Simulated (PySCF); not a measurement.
# Solver options tried on K2

The same problem is solved with other solver options, one edit a run.

The runs use PySCF 2.14.0; method and basis as typed in the scripts.

## Step 1: The system as given

K2: 2 atoms, charge 0, spin multiplicity 1.

Bond lengths: K1–K2 3.890 Å.

## Step 2: Base script

input.py reads:

```python
from pyscf import gto, scf, cc

mol = gto.M(
    atom='K 0 0 0; K 0 0 3.89',
    basis='x2c-svpall',
    charge=0,
    spin=0,
    verbose=4,
)
mf = scf.RHF(mol)
mf = mf.sfx2c1e()
mf = mf.density_fit(auxbasis='def2-universal-jkfit')
mf.kernel()
mycc = cc.CCSD(mf, frozen=10)
mycc.kernel()
mf.dip_moment()
print('orbital energies (hartree):', mf.mo_energy[..., max(0, mol.nelec[1]-3):mol.nelec[0]+3].round(4))
```

Command:

```sh
OMP_NUM_THREADS=1 python input.py
```

The log of this run is left out.

Base result: E(SCF) = -1202.718913 Eh, 7 cycles, E(CCSD) − E(SCF) = -0.12440 Eh, μ = 0.00 D (of the SCF density).

The bond length is a typed value, not an optimised one.

## Step 3: DIIS space 12

Variant 1 changes DIIS space: default → 12.

input.py, as its differences from that of step 2:

```diff
@@ -12,2 +12,3 @@
 mf = mf.density_fit(auxbasis='def2-universal-jkfit')
+mf.diis_space = 12
 mf.kernel()
```

Command:

```sh
OMP_NUM_THREADS=1 python input.py
```

Log, shortened:

```text
[lines on the frontier levels of each cycle are left out]
PySCF version 2.14.0

[INPUT] verbose = 4
[INPUT] num. atoms = 2
[INPUT] num. electrons = 38
[INPUT] charge = 0
[INPUT] spin (= nelec alpha-beta = 2S) = 0
[INPUT] symmetry False subgroup None
[INPUT] Mole.unit = angstrom
[INPUT] Symbol           X                Y                Z      unit          X                Y                Z       unit  Magmom
[INPUT]  1 K      0.000000000000   0.000000000000   0.000000000000 AA    0.000000000000   0.000000000000   0.000000000000 Bohr   0.0
[INPUT]  2 K      0.000000000000   0.000000000000   3.890000000000 AA    0.000000000000   0.000000000000   7.351034624558 Bohr   0.0

nuclear repulsion = 49.1087334555578
number of shells = 6
number of NR pGTOs = 102
number of NR cGTOs = 48
basis = x2c-svpall
ecp = {}

******** <class 'pyscf.df.df_jk.DFsfX2C1eRHF'> ********
method = DFsfX2C1eRHF
initial guess = minao
damping factor = 0
level_shift factor = 0
DIIS = <class 'pyscf.scf.diis.CDIIS'>
diis_start_cycle = 1
diis_space = 12
diis_damp = 0
SCF conv_tol = 1e-09
SCF conv_tol_grad = None
SCF max_cycles = 50
direct_scf = False

******** <class 'pyscf.x2c.sfx2c1e.SpinFreeX2CHelper'> ********
approx = 1e
xuncontract = 1
Set gradient conv threshold to 3.16228e-05
Initial guess from minao.
******** <class 'pyscf.df.df.DF'> ********
auxbasis = def2-universal-jkfit
init E= -1202.67091164137
cycle= 1 E= -1202.71770387451  delta_E= -0.0468  |g|= 0.0406  |ddm|=  1.1
cycle= 2 E= -1202.71868706582  delta_E= -0.000983  |g|= 0.0091  |ddm|= 0.0886
cycle= 3 E= -1202.71887932236  delta_E= -0.000192  |g|= 0.0049  |ddm|= 0.0502
cycle= 4 E= -1202.71891261694  delta_E= -3.33e-05  |g|= 0.00028  |ddm|= 0.0284
cycle= 5 E= -1202.71891280672  delta_E= -1.9e-07  |g|= 4.68e-05  |ddm|= 0.0027
cycle= 6 E= -1202.71891281339  delta_E= -6.66e-09  |g|= 8.14e-06  |ddm|= 0.000724
cycle= 7 E= -1202.71891281355  delta_E= -1.66e-10  |g|= 7.21e-07  |ddm|= 0.000144
Extra cycle  E= -1202.71891281355  delta_E= -2.27e-13  |g|= 2.56e-07  |ddm|= 7.92e-06
converged SCF energy = -1202.71891281355

******** <class 'pyscf.cc.dfccsd.RCCSD'> ********
CC2 = 0
CCSD nocc = 9, nmo = 38
frozen orbitals 10
max_cycle = 50
direct = 0
conv_tol = 1e-07
conv_tol_normt = 1e-05
diis_space = 6
diis_start_cycle = 0
diis_start_energy_diff = 1e+09
Init t2, MP2 energy = -1202.82887662745  E_corr(MP2) -0.109963813894454
Init E_corr(RCCSD) = -0.109963813894553
cycle = 1  E_corr(RCCSD) = -0.120379794607908  dE = -0.0104159807  norm(t1,t2) = 0.058828
cycle = 2  E_corr(RCCSD) = -0.122690880556417  dE = -0.00231108595  norm(t1,t2) = 0.0301001
cycle = 3  E_corr(RCCSD) = -0.124451058778997  dE = -0.00176017822  norm(t1,t2) = 0.0166578
cycle = 4  E_corr(RCCSD) = -0.12439478473154  dE = 5.62740475e-05  norm(t1,t2) = 0.00266808
cycle = 5  E_corr(RCCSD) = -0.12438870332977  dE = 6.08140177e-06  norm(t1,t2) = 0.000745039
cycle = 6  E_corr(RCCSD) = -0.124403463909157  dE = -1.47605794e-05  norm(t1,t2) = 0.000268905
cycle = 7  E_corr(RCCSD) = -0.124399908258183  dE = 3.55565097e-06  norm(t1,t2) = 7.58433e-05
cycle = 8  E_corr(RCCSD) = -0.124399288651329  dE = 6.19606853e-07  norm(t1,t2) = 3.46782e-05
cycle = 9  E_corr(RCCSD) = -0.124399167426558  dE = 1.21224771e-07  norm(t1,t2) = 1.59623e-05
cycle = 10  E_corr(RCCSD) = -0.124399401042278  dE = -2.3361572e-07  norm(t1,t2) = 5.32336e-06
cycle = 11  E_corr(RCCSD) = -0.124399426718565  dE = -2.56762864e-08  norm(t1,t2) = 2.21665e-06
RCCSD converged
E(RCCSD) = -1202.843312240271  E_corr = -0.1243994267185648
Dipole moment(X, Y, Z, Debye): -0.00000, -0.00000, -0.00000
orbital energies (hartree): [-9.442e-01 -9.428e-01 -1.323e-01  2.000e-04  4.420e-02  5.470e-02]
```

It took 2.6 s on 1 thread of Arm Neoverse V1, shared host.

Outcome: E(SCF) = -1202.718913 Eh (no change), 7 cycles, E(CCSD) − E(SCF) = -0.12440 Eh, μ = 0.00 D (of the SCF density).

## Step 4: Damping 0.2

Variant 2 changes damping: none → 0.2.

input.py, as its differences from that of step 2:

```diff
@@ -12,2 +12,4 @@
 mf = mf.density_fit(auxbasis='def2-universal-jkfit')
+mf.damp = 0.2
+mf.diis_start_cycle = 8
 mf.kernel()
```

Command:

```sh
OMP_NUM_THREADS=1 python input.py
```

Log:

```text
[... 23 set-up lines left out, the same as in an earlier log ...]
damping factor = 0.2
[... 2 set-up lines left out, the same as in an earlier log ...]
diis_start_cycle = 8
diis_space = 8
[... 13 set-up lines left out, the same as in an earlier log ...]
init E= -1202.67091164137
  HOMO = -0.110783080755146  LUMO = -0.0216632631249851  gap/eV = 2.42507
cycle= 1 E= -1202.71770387451  delta_E= -0.0468  |g|= 0.0406  |ddm|=  1.1
  HOMO = -0.128714735059376  LUMO = -0.00545964597373927  gap/eV = 3.35394
cycle= 2 E= -1202.71858202666  delta_E= -0.000878  |g|= 0.0142  |ddm|= 0.0719
  HOMO = -0.132395017150725  LUMO = -0.00185586306134766  gap/eV = 3.55215
cycle= 3 E= -1202.71880701293  delta_E= -0.000225  |g|= 0.00745  |ddm|= 0.041
  HOMO = -0.132827582831094  LUMO = -0.00074651392819669  gap/eV = 3.59411
cycle= 4 E= -1202.71887846815  delta_E= -7.15e-05  |g|= 0.00415  |ddm|= 0.0234
  HOMO = -0.132710676863031  LUMO = -0.000298549982446272  gap/eV = 3.60312
cycle= 5 E= -1202.71890160536  delta_E= -2.31e-05  |g|= 0.00235  |ddm|= 0.0135
  HOMO = -0.132567554540618  LUMO = -8.20392259146541e-05  gap/eV = 3.60511
cycle= 6 E= -1202.71890914506  delta_E= -7.54e-06  |g|= 0.00133  |ddm|= 0.00779
  HOMO = -0.132470267638921  LUMO = 3.23485812157021e-05  gap/eV = 3.60558
cycle= 7 E= -1202.71891161035  delta_E= -2.47e-06  |g|= 0.000759  |ddm|= 0.00452
  HOMO = -0.132397230313161  LUMO = 0.000110749340800131  gap/eV = 3.60573
cycle= 8 E= -1202.71891255172  delta_E= -9.41e-07  |g|= 0.000351  |ddm|= 0.00328
  HOMO = -0.132362676192941  LUMO = 0.00014572711530203  gap/eV = 3.60574
cycle= 9 E= -1202.71891275641  delta_E= -2.05e-07  |g|= 0.000163  |ddm|= 0.00156
  HOMO = -0.132333368986023  LUMO = 0.00017523706805922  gap/eV = 3.60574
cycle= 10 E= -1202.71891281353  delta_E= -5.71e-08  |g|= 2.6e-06  |ddm|= 0.00139
  HOMO = -0.132333736646734  LUMO = 0.000174764118769599  gap/eV = 3.60574
cycle= 11 E= -1202.71891281355  delta_E= -2.05e-11  |g|= 9.58e-08  |ddm|= 5.16e-05
  HOMO = -0.132333784556603  LUMO = 0.000174746459845276  gap/eV = 3.60574
Extra cycle  E= -1202.71891281355  delta_E= -2.27e-13  |g|= 3.67e-08  |ddm|= 9.76e-07
converged SCF energy = -1202.71891281355

******** <class 'pyscf.cc.dfccsd.RCCSD'> ********
CC2 = 0
CCSD nocc = 9, nmo = 38
frozen orbitals 10
max_cycle = 50
direct = 0
conv_tol = 1e-07
conv_tol_normt = 1e-05
diis_space = 6
diis_start_cycle = 0
diis_start_energy_diff = 1e+09
Init t2, MP2 energy = -1202.82887661812  E_corr(MP2) -0.109963804566323
Init E_corr(RCCSD) = -0.109963804566325
cycle = 1  E_corr(RCCSD) = -0.120379790104521  dE = -0.0104159855  norm(t1,t2) = 0.0588281
cycle = 2  E_corr(RCCSD) = -0.122690878603858  dE = -0.0023110885  norm(t1,t2) = 0.0301001
cycle = 3  E_corr(RCCSD) = -0.124451058755031  dE = -0.00176018015  norm(t1,t2) = 0.0166578
cycle = 4  E_corr(RCCSD) = -0.124394784922346  dE = 5.62738327e-05  norm(t1,t2) = 0.00266809
cycle = 5  E_corr(RCCSD) = -0.124388703656014  dE = 6.08126633e-06  norm(t1,t2) = 0.000745039
cycle = 6  E_corr(RCCSD) = -0.124403464193547  dE = -1.47605375e-05  norm(t1,t2) = 0.000268905
cycle = 7  E_corr(RCCSD) = -0.124399908532029  dE = 3.55566152e-06  norm(t1,t2) = 7.58434e-05
cycle = 8  E_corr(RCCSD) = -0.124399288933818  dE = 6.19598211e-07  norm(t1,t2) = 3.46783e-05
cycle = 9  E_corr(RCCSD) = -0.124399167711333  dE = 1.21222485e-07  norm(t1,t2) = 1.59623e-05
cycle = 10  E_corr(RCCSD) = -0.124399401326766  dE = -2.33615432e-07  norm(t1,t2) = 5.32337e-06
cycle = 11  E_corr(RCCSD) = -0.124399427002612  dE = -2.56758462e-08  norm(t1,t2) = 2.21665e-06
RCCSD converged
E(RCCSD) = -1202.843312240555  E_corr = -0.1243994270026118
Dipole moment(X, Y, Z, Debye): -0.00000, -0.00000, -0.00000
orbital energies (hartree): [-9.442e-01 -9.428e-01 -1.323e-01  2.000e-04  4.420e-02  5.470e-02]
```

It took 2.6 s on 1 thread of Arm Neoverse V1, shared host.

Result: E(SCF) = -1202.718913 Eh (no change), 11 cycles, E(CCSD) − E(SCF) = -0.12440 Eh, μ = 0.00 D (of the SCF density).

The script also starts DIIS later, which adds to the count of cycles.

## Step 5: Initial guess mod_huckel

Variant 3 changes initial guess: minao → mod_huckel.

input.py, as its differences from that of step 2:

```diff
@@ -12,2 +12,3 @@
 mf = mf.density_fit(auxbasis='def2-universal-jkfit')
+mf.init_guess = 'mod_huckel'
 mf.kernel()
```

Command:

```sh
OMP_NUM_THREADS=1 python input.py
```

Log:

```text
[... 22 set-up lines left out, the same as in an earlier log ...]
initial guess = mod_huckel
[... 15 set-up lines left out, the same as in an earlier log ...]
Initial guess from on-the-fly Huckel, doi:10.1021/acs.jctc.8b01089,
employing the updated GWH rule from doi:10.1021/ja00480a005.
Spherically averaged atomic HF for {'K'}
[... 1 set-up line left out, the same as in an earlier log ...]
******** <class 'pyscf.scf.atom_hf.AtomSphAverageRHF'> ********
method = AtomSphAverageRHF
[... 10 set-up lines left out, the same as in an earlier log ...]
direct_scf = True
direct_scf_tol = 1e-13
atom = K
[... 2 set-up lines left out, the same as in an earlier log ...]
init E= -598.591334978712
cycle= 1 E= -598.606999055942  delta_E= -0.0157  |g|=    0  |ddm|= 0.615
cycle= 2 E= -598.607246386326  delta_E= -0.000247  |g|=    0  |ddm|= 0.144
cycle= 3 E= -598.607267781  delta_E= -2.14e-05  |g|=    0  |ddm|= 0.0513
cycle= 4 E= -598.607267844168  delta_E= -6.32e-08  |g|=    0  |ddm|= 0.00247
cycle= 5 E= -598.607267844292  delta_E= -1.23e-10  |g|=    0  |ddm|= 0.000118
Extra cycle  E= -598.607267844292  delta_E= -6.82e-13  |g|=    0  |ddm|= 6.06e-06
Atomic HF for atom  K  converged. SCF energy = -598.607267844292

  HOMO = -0.0701010431395365  LUMO = 0.0811548850200813  gap/eV = 4.11588
******** <class 'pyscf.df.df.DF'> ********
auxbasis = def2-universal-jkfit
init E= -1202.70820163432
  HOMO = -0.142908044845677  LUMO = -0.0116031800156727  gap/eV = 3.57299
cycle= 1 E= -1202.71737731064  delta_E= -0.00918  |g|= 0.0336  |ddm|= 0.512
  HOMO = -0.135578332848205  LUMO = -0.00397534775091657  gap/eV = 3.58110
cycle= 2 E= -1202.71863497449  delta_E= -0.00126  |g|= 0.0106  |ddm|= 0.186
  HOMO = -0.133502877269736  LUMO = -0.00073464685958613  gap/eV = 3.61281
cycle= 3 E= -1202.71889669048  delta_E= -0.000262  |g|= 0.00354  |ddm|= 0.111
  HOMO = -0.132279366665804  LUMO = 0.000257062132920094  gap/eV = 3.60650
cycle= 4 E= -1202.71891265499  delta_E= -1.6e-05  |g|= 0.000246  |ddm|= 0.0323
  HOMO = -0.132323457270037  LUMO = 0.000176259639959042  gap/eV = 3.60550
cycle= 5 E= -1202.71891279896  delta_E= -1.44e-07  |g|= 7.06e-05  |ddm|= 0.00404
  HOMO = -0.132337825410447  LUMO = 0.000176398334653549  gap/eV = 3.60590
cycle= 6 E= -1202.71891281345  delta_E= -1.45e-08  |g|= 6.1e-06  |ddm|= 0.00136
  HOMO = -0.13233352655952  LUMO = 0.000174726650265078  gap/eV = 3.60573
cycle= 7 E= -1202.71891281355  delta_E= -1.04e-10  |g|= 6.91e-07  |ddm|= 0.000105
  HOMO = -0.132333757199408  LUMO = 0.000174771191340461  gap/eV = 3.60574
Extra cycle  E= -1202.71891281355  delta_E= -9.09e-13  |g|= 2.19e-07  |ddm|= 4.86e-06
converged SCF energy = -1202.71891281355

******** <class 'pyscf.cc.dfccsd.RCCSD'> ********
CC2 = 0
CCSD nocc = 9, nmo = 38
frozen orbitals 10
max_cycle = 50
direct = 0
conv_tol = 1e-07
conv_tol_normt = 1e-05
diis_space = 6
diis_start_cycle = 0
diis_start_energy_diff = 1e+09
Init t2, MP2 energy = -1202.82887662409  E_corr(MP2) -0.109963810533612
Init E_corr(RCCSD) = -0.109963810533658
cycle = 1  E_corr(RCCSD) = -0.120379792619899  dE = -0.0104159821  norm(t1,t2) = 0.0588281
cycle = 2  E_corr(RCCSD) = -0.122690879793277  dE = -0.00231108717  norm(t1,t2) = 0.0301001
cycle = 3  E_corr(RCCSD) = -0.124451058808844  dE = -0.00176017902  norm(t1,t2) = 0.0166578
cycle = 4  E_corr(RCCSD) = -0.124394784960779  dE = 5.62738481e-05  norm(t1,t2) = 0.00266808
cycle = 5  E_corr(RCCSD) = -0.12438870358384  dE = 6.08137694e-06  norm(t1,t2) = 0.000745039
cycle = 6  E_corr(RCCSD) = -0.124403464128048  dE = -1.47605442e-05  norm(t1,t2) = 0.000268905
cycle = 7  E_corr(RCCSD) = -0.124399908479708  dE = 3.55564834e-06  norm(t1,t2) = 7.58431e-05
cycle = 8  E_corr(RCCSD) = -0.124399288875073  dE = 6.19604635e-07  norm(t1,t2) = 3.46781e-05
cycle = 9  E_corr(RCCSD) = -0.124399167650935  dE = 1.21224138e-07  norm(t1,t2) = 1.59622e-05
cycle = 10  E_corr(RCCSD) = -0.124399401265677  dE = -2.33614742e-07  norm(t1,t2) = 5.32335e-06
cycle = 11  E_corr(RCCSD) = -0.124399426941829  dE = -2.5676152e-08  norm(t1,t2) = 2.21664e-06
RCCSD converged
E(RCCSD) = -1202.843312240495  E_corr = -0.1243994269418291
Dipole moment(X, Y, Z, Debye): -0.00000, -0.00000, -0.00000
orbital energies (hartree): [-9.442e-01 -9.428e-01 -1.323e-01  2.000e-04  4.420e-02  5.470e-02]
```

Run time: 2.7 s. Hardware: 1 thread of Arm Neoverse V1, shared host.

Result: E(SCF) = -1202.718913 Eh (no change), 7 cycles, E(CCSD) − E(SCF) = -0.12440 Eh, μ = 0.00 D (of the SCF density).

## Step 6: Comparison

```tsv
run	E(SCF) (hartree)	from base (eV)	cycles	gap (eV)	after the SCF
base	-1202.718913	0	7	3.61	CCSD correlation -3.385 eV, core frozen
DIIS space 12	-1202.718913	0.0000	7	3.61	CCSD correlation -3.385 eV, core frozen
damping 0.2	-1202.718913	0.0000	11	3.61	CCSD correlation -3.385 eV, core frozen
initial guess mod_huckel	-1202.718913	0.0000	7	3.61	CCSD correlation -3.385 eV, core frozen
```

Wall time on 1 thread of Arm Neoverse V1, shared host, start-up included: base 2.6 s; DIIS space 12 2.6 s; damping 0.2 2.6 s; initial guess mod_huckel 2.7 s.

Distance from each run's final energy (log10 hartree) by cycle:

```tsv
run	cycle 1	cycle 2	cycle 3	cycle 5	cycle 8	cycle 12
base	-2.9	-3.6	-4.5	-8.2	done	done
DIIS space 12	-2.9	-3.6	-4.5	-8.2	done	done
damping 0.2	-2.9	-3.5	-4.0	-5.0	-6.6	done
initial guess mod_huckel	-2.8	-3.6	-4.8	-7.8	done	done
```

**Reading.** The SCF energy stays the same, to the digits that matter, with DIIS space 12 or damping 0.2 or initial guess mod_huckel. The base needs 7 cycles and the run with damping 0.2 needs 11. The cycles with DIIS space 12 repeat those of the base digit for digit, so the setting never acted.
